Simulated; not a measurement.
# The tellurium atom (triplet): density functionals in def2-TZVP

What do functionals of several rungs give for the tellurium atom (triplet)?

Computed with an electronic-structure code, Gaussian basis. Level: def2-TZVP, all electrons in the functionals, frozen cores in the correlation of double hybrids and RPA.

The runs, in order: SPW92, PBE, BLYP, revPBE, r2SCAN, B97M-V, PBE0, B3LYP, r2SCANh, r2SCAN0, BHLYP, CAM-B3LYP, wB97X-V, wB97M-V, HSE06, B2PLYP, PBE-QIDH, RPA-PBE.

## Step 1: The atom

A free atom, in its lowest state of this spin that the program finds. No spin-orbit coupling is included. Elements past krypton take def2 core potentials.

1 atom, charge 0, spin multiplicity 3.

No dispersion term is added; B97M-V, wB97X-V, wB97M-V hold VV10 nonlocal correlation. B3LYP takes the VWN-RPA correlation. HSE06 is the plane-wave form.

## Step 2: SPW92 (unrestricted)

in.yaml

```yaml
crystal:
  periodic: [false, false, false]
  atoms:
    - {symbol: Te, position_ang: [0.000000, 0.000000, 0.000000]}
basis:
  gaussian: {orbitals: def2-TZVP}
magnetization: {spin_polarized: true, initial_magnetization: 2}
hamiltonian: {xc: {name: SPW92}}
```

Started as:

```console
> dft run in.yaml --threads 1 --pin off --events-out ev --progress --plain --max-ram 2393MiB
```

The log of the run:

```text
Functional definition: SPW92
  name "SPW92"
  cite "Dirac, Proc. Camb. Phil. Soc. 26, 376 (1930) doi:10.1017/S0305004100016108"
  cite "Slater, Phys. Rev. 81, 385 (1951) doi:10.1103/PhysRev.81.385"
  cite "Perdew & Wang, Phys. Rev. B 45, 13244 (1992) doi:10.1103/PhysRevB.45.13244"
  exchange = slater_x
  correlation = pw_c
364 factors; their error is unknown
mean field evaluation 1: about -7281.1454 eV, gradient 4.7e0 eV
mean field evaluation 2: about -7281.0366 eV, gradient 6.4e0 eV
mean field evaluation 4: about -7281.2291 eV, gradient 2.6e0 eV
mean field evaluation 8: about -7281.2294 eV, gradient 2.6e0 eV
mean field evaluation 16: about -7280.9592 eV, gradient 5.6e0 eV
mean field evaluation 32: about -7280.9592 eV, gradient 5.6e0 eV
mean field -7281.14327592 eV, -267.5770800540 hartree, gradient 6.9e-6 eV, S^2 2.001409; 2 other end points of the search recorded, 0 dependent functions left out
reference -7281.14329613 eV, -267.5770807967 hartree; 13, 11 occupied and 37, 39 virtual orbitals, 364 factors
Total energy: -7281.14329613 eV, -267.5770807967 hartree
```

It took 0.54 s on 1 thread of Intel Xeon 6975P-C, shared host.

From the report: ⟨S²⟩ of the determinant 2.001 (pure triplet: 2.00).

## Step 3: PBE (unrestricted)

Changes to in.yaml since step 2:

```diff
@@ -7,2 +7,3 @@
 magnetization: {spin_polarized: true, initial_magnetization: 2}
-hamiltonian: {xc: {name: SPW92}}
+hamiltonian: {xc: {name: PBE}}
+output: {orbitals: {seedname: orbitals}}
```

The command is unchanged.

The log of the run:

```text
Functional definition: PBE
  name "PBE"
  cite "Perdew, Burke & Ernzerhof, Phys. Rev. Lett. 77, 3865 (1996) doi:10.1103/PhysRevLett.77.3865"
  parent pbe
  parameter kappa = 0.804
  parameter beta = 0.06672455060314922
  exchange = pbe_x(kappa = kappa, mu = beta*pi^2/3)
  correlation = pbe_c(beta = beta)
364 factors; their error is unknown
mean field evaluation 1: about -7291.9228 eV, gradient 4.2e0 eV
mean field evaluation 2: about -7291.7924 eV, gradient 6.5e0 eV
mean field evaluation 4: about -7292.0304 eV, gradient 1.6e0 eV
mean field evaluation 8: about -7291.9193 eV, gradient 3.8e-1 eV
mean field evaluation 16: about -7291.9195 eV, gradient 3.6e-6 eV
mean field evaluation 32: about -7291.9195 eV, gradient 3.7e-3 eV
mean field -7291.91945269 eV, -267.9730972458 hartree, gradient 4.2e-6 eV, S^2 2.002658; 3 other end points of the search recorded, 0 dependent functions left out
reference -7291.91947592 eV, -267.9730980994 hartree; 13, 11 occupied and 37, 39 virtual orbitals, 364 factors
Total energy: -7291.91947592 eV, -267.9730980994 hartree
```

It took 0.93 s on 1 thread of Intel Xeon 6975P-C, shared host.

From the report: ⟨S²⟩ of the determinant 2.003 (pure triplet: 2.00).

## Step 4: BLYP (unrestricted)

Changes to in.yaml since step 3:

```diff
@@ -7,3 +7,2 @@
 magnetization: {spin_polarized: true, initial_magnetization: 2}
-hamiltonian: {xc: {name: PBE}}
-output: {orbitals: {seedname: orbitals}}
+hamiltonian: {xc: {name: BLYP}}
```

Launched as before.

The log of the run, cut to the lines that bear on the results:

```text
Functional definition: BLYP
  name "BLYP"
  cite "Becke, Phys. Rev. A 38, 3098 (1988) doi:10.1103/PhysRevA.38.3098"
  cite "Lee, Yang & Parr, Phys. Rev. B 37, 785 (1988) doi:10.1103/PhysRevB.37.785"
[...]
364 factors; their error is unknown
[...]
mean field -7290.85406286 eV, -267.9339448917 hartree, gradient 1.4e-5 eV, S^2 2.001920; 8 other end points of the search recorded, 0 dependent functions left out
reference -7290.85425311 eV, -267.9339518831 hartree; 13, 11 occupied and 37, 39 virtual orbitals, 364 factors
Total energy: -7290.85425311 eV, -267.9339518831 hartree
```

Run time: 1.4 s. Hardware: 1 thread of Intel Xeon 6975P-C, shared host.

From the report: ⟨S²⟩ of the determinant 2.002 (pure triplet: 2.00).

## Step 5: revPBE (unrestricted)

Changes to in.yaml since step 4:

```diff
@@ -7,2 +7,2 @@
 magnetization: {spin_polarized: true, initial_magnetization: 2}
-hamiltonian: {xc: {name: BLYP}}
+hamiltonian: {xc: {name: revPBE}}
```

Launched as before.

The log of the run:

```text
Functional definition: revPBE
  name "revPBE"
  cite "Zhang & Yang, Phys. Rev. Lett. 80, 890 (1998) doi:10.1103/PhysRevLett.80.890"
  cite "Perdew, Burke & Ernzerhof, Phys. Rev. Lett. 77, 3865 (1996) doi:10.1103/PhysRevLett.77.3865"
  parameter kappa = 1.245
  parameter beta = 0.06672455060314922
  exchange = pbe_x(kappa = kappa, mu = beta*pi^2/3)
  correlation = pbe_c(beta = beta)
364 factors; their error is unknown
mean field evaluation 1: about -7293.4664 eV, gradient 4.2e0 eV
mean field evaluation 2: about -7293.5644 eV, gradient 2.4e0 eV
mean field evaluation 4: about -7293.5914 eV, gradient 6.6e-2 eV
mean field evaluation 8: about -7293.4636 eV, gradient 2.5e-3 eV
mean field evaluation 16: about -7293.4695 eV, gradient 3.5e-4 eV
mean field evaluation 32: about -7293.4636 eV, gradient 1.1e-4 eV
mean field -7293.46358184 eV, -268.0298429454 hartree, gradient 3.0e-6 eV, S^2 2.003209; 2 other end points of the search recorded, 0 dependent functions left out
reference -7293.46361089 eV, -268.0298440130 hartree; 13, 11 occupied and 37, 39 virtual orbitals, 364 factors
Total energy: -7293.46361089 eV, -268.0298440130 hartree
```

Run time: 0.72 s. Hardware: 1 thread of Intel Xeon 6975P-C, shared host.

From the report: ⟨S²⟩ of the determinant 2.003 (pure triplet: 2.00).

## Step 6: r2SCAN (unrestricted)

Changes to in.yaml since step 5:

```diff
@@ -7,2 +7,2 @@
 magnetization: {spin_polarized: true, initial_magnetization: 2}
-hamiltonian: {xc: {name: revPBE}}
+hamiltonian: {xc: {name: r2SCAN}}
```

Launched as before.

The log of the run:

```text
Functional definition: r2SCAN
  name "r2SCAN"
  cite "Furness, Kaplan, Ning, Perdew & Sun, J. Phys. Chem. Lett. 11, 8208 (2020) doi:10.1021/acs.jpclett.0c02405"
  cite "Furness, Kaplan, Ning, Perdew & Sun, J. Phys. Chem. Lett. 11, 9248 (2020) doi:10.1021/acs.jpclett.0c03077"
  parent r2scan
  parameter k0 = 0.174
  parameter k1 = 0.065
  parameter a1 = 4.9479
  exchange = r2scan_x(k0 = k0, k1 = k1, a1 = a1)
  correlation = r2scan_c
364 factors; their error is unknown
mean field evaluation 1: about -7295.0537 eV, gradient 4.3e0 eV
mean field evaluation 2: about -7295.1665 eV, gradient 2.2e0 eV
mean field evaluation 4: about -7295.1839 eV, gradient 8.6e-2 eV
mean field evaluation 8: about -7295.0546 eV, gradient 3.1e-3 eV
mean field evaluation 16: about -7295.0545 eV, gradient 2.1e-1 eV
mean field evaluation 32: about -7295.0608 eV, gradient 2.0e-1 eV
mean field -7295.05464523 eV, -268.0883134464 hartree, gradient 8.1e-5 eV, S^2 2.005354; 3 other end points of the search recorded, 0 dependent functions left out
reference -7295.05465539 eV, -268.0883138198 hartree; 13, 11 occupied and 37, 39 virtual orbitals, 364 factors
Total energy: -7295.05465539 eV, -268.0883138198 hartree
```

Wall time 2.1 s (1 thread of Intel Xeon 6975P-C, shared host).

From the report: ⟨S²⟩ of the determinant 2.005 (pure triplet: 2.00).

## Step 7: B97M-V (unrestricted)

Changes to in.yaml since step 6:

```diff
@@ -7,2 +7,2 @@
 magnetization: {spin_polarized: true, initial_magnetization: 2}
-hamiltonian: {xc: {name: r2SCAN}}
+hamiltonian: {xc: {name: B97M-V}}
```

Launched as before.

The log of the run, cut to the lines that bear on the results:

```text
Functional definition: B97M-V
  name "B97M-V"
  cite "Mardirossian & Head-Gordon, J. Chem. Phys. 142, 074111 (2015) doi:10.1063/1.4907719"
  cite "Becke, J. Chem. Phys. 107, 8554 (1997) doi:10.1063/1.475007"
  cite "Vydrov & Van Voorhis, J. Chem. Phys. 133, 244103 (2010) doi:10.1063/1.3521275"
  # Of w^i u^j: cxij and so on, Table III.
[...]
  gx(w, u) = cx00 + cx01*u + cx02*u^2 + (cx10 + cx11*u)*w
  gss(w, u) = css00 + css02*u^2 + css10*w + (css32*w^3 + css42*w^4)*u^2
  gos(w, u) = cos00 + cos01*u + cos03*u^3 + cos10*w + cos32*w^3*u^2
[...]
      + integral(e_c_pw_mod_opposite_spin*gos(b97_w_opposite, b97_u_opposite)) + vv10(b, c)
364 factors; their error is unknown
[...]
mean field -7291.85483766 eV, -267.9707226871 hartree, gradient 7.5e-5 eV, S^2 2.004658; 3 other end points of the search recorded, 0 dependent functions left out
reference -7291.85487168 eV, -267.9707239375 hartree; 13, 11 occupied and 37, 39 virtual orbitals, 364 factors
Total energy: -7291.85487168 eV, -267.9707239375 hartree
```

Run time: 3.7 s. Hardware: 1 thread of Intel Xeon 6975P-C, shared host.

From the report: ⟨S²⟩ of the determinant 2.005 (pure triplet: 2.00).

## Step 8: PBE0 (unrestricted)

Changes to in.yaml since step 7:

```diff
@@ -7,2 +7,3 @@
 magnetization: {spin_polarized: true, initial_magnetization: 2}
-hamiltonian: {xc: {name: B97M-V}}
+hamiltonian: {xc: {name: PBE0}}
+output: {orbitals: {seedname: orbitals}}
```

Same command.

The log of the run:

```text
Functional definition: PBE0
  name "PBE0"
  cite "Adamo & Barone, J. Chem. Phys. 110, 6158 (1999) doi:10.1063/1.478522"
  cite "Perdew, Burke & Ernzerhof, Phys. Rev. Lett. 77, 3865 (1996) doi:10.1103/PhysRevLett.77.3865"
  parent pbe
  parameter a = 0.25
  parameter kappa = 0.804
  parameter beta = 0.06672455060314922
  exchange = (1 - a)*pbe_x(kappa = kappa, mu = beta*pi^2/3) + a*exact_x
  correlation = pbe_c(beta = beta)
423 factors; their error is unknown
mean field evaluation 1: about -7292.2438 eV, gradient 3.7e0 eV
mean field evaluation 2: about -7292.3308 eV, gradient 1.2e0 eV
mean field evaluation 4: about -7292.3374 eV, gradient 8.4e-2 eV
mean field evaluation 8: about -7292.5057 eV, gradient 4.2e-4 eV
mean field -7292.50573426 eV, -267.9946426963 hartree, gradient 1.0e-5 eV, S^2 2.003852; 0 other end points of the search recorded, 0 dependent functions left out
reference -7292.50575198 eV, -267.9946433473 hartree; 13, 11 occupied and 37, 39 virtual orbitals, 423 factors
Total energy: -7292.50575198 eV, -267.9946433473 hartree
```

Run time: 0.39 s. Hardware: 1 thread of Intel Xeon 6975P-C, shared host.

From the report: ⟨S²⟩ of the determinant 2.004 (pure triplet: 2.00).

## Step 9: B3LYP (unrestricted)

Changes to in.yaml since step 8:

```diff
@@ -7,3 +7,2 @@
 magnetization: {spin_polarized: true, initial_magnetization: 2}
-hamiltonian: {xc: {name: PBE0}}
-output: {orbitals: {seedname: orbitals}}
+hamiltonian: {xc: {name: B3LYP}}
```

The command is unchanged.

The log of the run, cut to the lines that bear on the results:

```text
Functional definition: B3LYP
  name "B3LYP"
  cite "Stephens, Devlin, Chabalowski & Frisch, J. Phys. Chem. 98, 11623 (1994) doi:10.1021/j100096a001"
  cite "Becke, Phys. Rev. A 38, 3098 (1988) doi:10.1103/PhysRevA.38.3098"
  cite "Lee, Yang & Parr, Phys. Rev. B 37, 785 (1988) doi:10.1103/PhysRevB.37.785"
  cite "Vosko, Wilk & Nusair, Can. J. Phys. 58, 1200 (1980) doi:10.1139/p80-159"
[...]
401 factors; their error is unknown
[...]
mean field -7294.66145382 eV, -268.0738639287 hartree, gradient 1.5e-5 eV, S^2 2.002610; 1 other end points of the search recorded, 0 dependent functions left out
reference -7294.66159649 eV, -268.0738691717 hartree; 13, 11 occupied and 37, 39 virtual orbitals, 401 factors
Total energy: -7294.66159649 eV, -268.0738691717 hartree
```

Run time: 0.78 s. Hardware: 1 thread of Intel Xeon 6975P-C, shared host.

From the report: ⟨S²⟩ of the determinant 2.003 (pure triplet: 2.00).

## Step 10: r2SCANh (unrestricted)

Changes to in.yaml since step 9:

```diff
@@ -7,2 +7,2 @@
 magnetization: {spin_polarized: true, initial_magnetization: 2}
-hamiltonian: {xc: {name: B3LYP}}
+hamiltonian: {xc: {name: r2SCANh}}
```

Launched as before.

The log of the run, cut to the lines that bear on the results:

```text
Functional definition: r2SCANh
  name "r2SCANh"
  cite "Bursch, Neugebauer, Ehlert & Grimme, J. Chem. Phys. 156, 134105 (2022) doi:10.1063/5.0086040"
  cite "Furness, Kaplan, Ning, Perdew & Sun, J. Phys. Chem. Lett. 11, 8208 (2020) doi:10.1021/acs.jpclett.0c02405"
  cite "Furness, Kaplan, Ning, Perdew & Sun, J. Phys. Chem. Lett. 11, 9248 (2020) doi:10.1021/acs.jpclett.0c03077"
  parent r2scan
[...]
367 factors; their error is unknown
[...]
mean field -7294.79019689 eV, -268.0785951492 hartree, gradient 4.5e-5 eV, S^2 2.005599; 2 other end points of the search recorded, 0 dependent functions left out
reference -7294.79020616 eV, -268.0785954900 hartree; 13, 11 occupied and 37, 39 virtual orbitals, 367 factors
Total energy: -7294.79020616 eV, -268.0785954900 hartree
```

It took 2 s on 1 thread of Intel Xeon 6975P-C, shared host.

From the report: ⟨S²⟩ of the determinant 2.006 (pure triplet: 2.00).

[end of part 1 of 2]
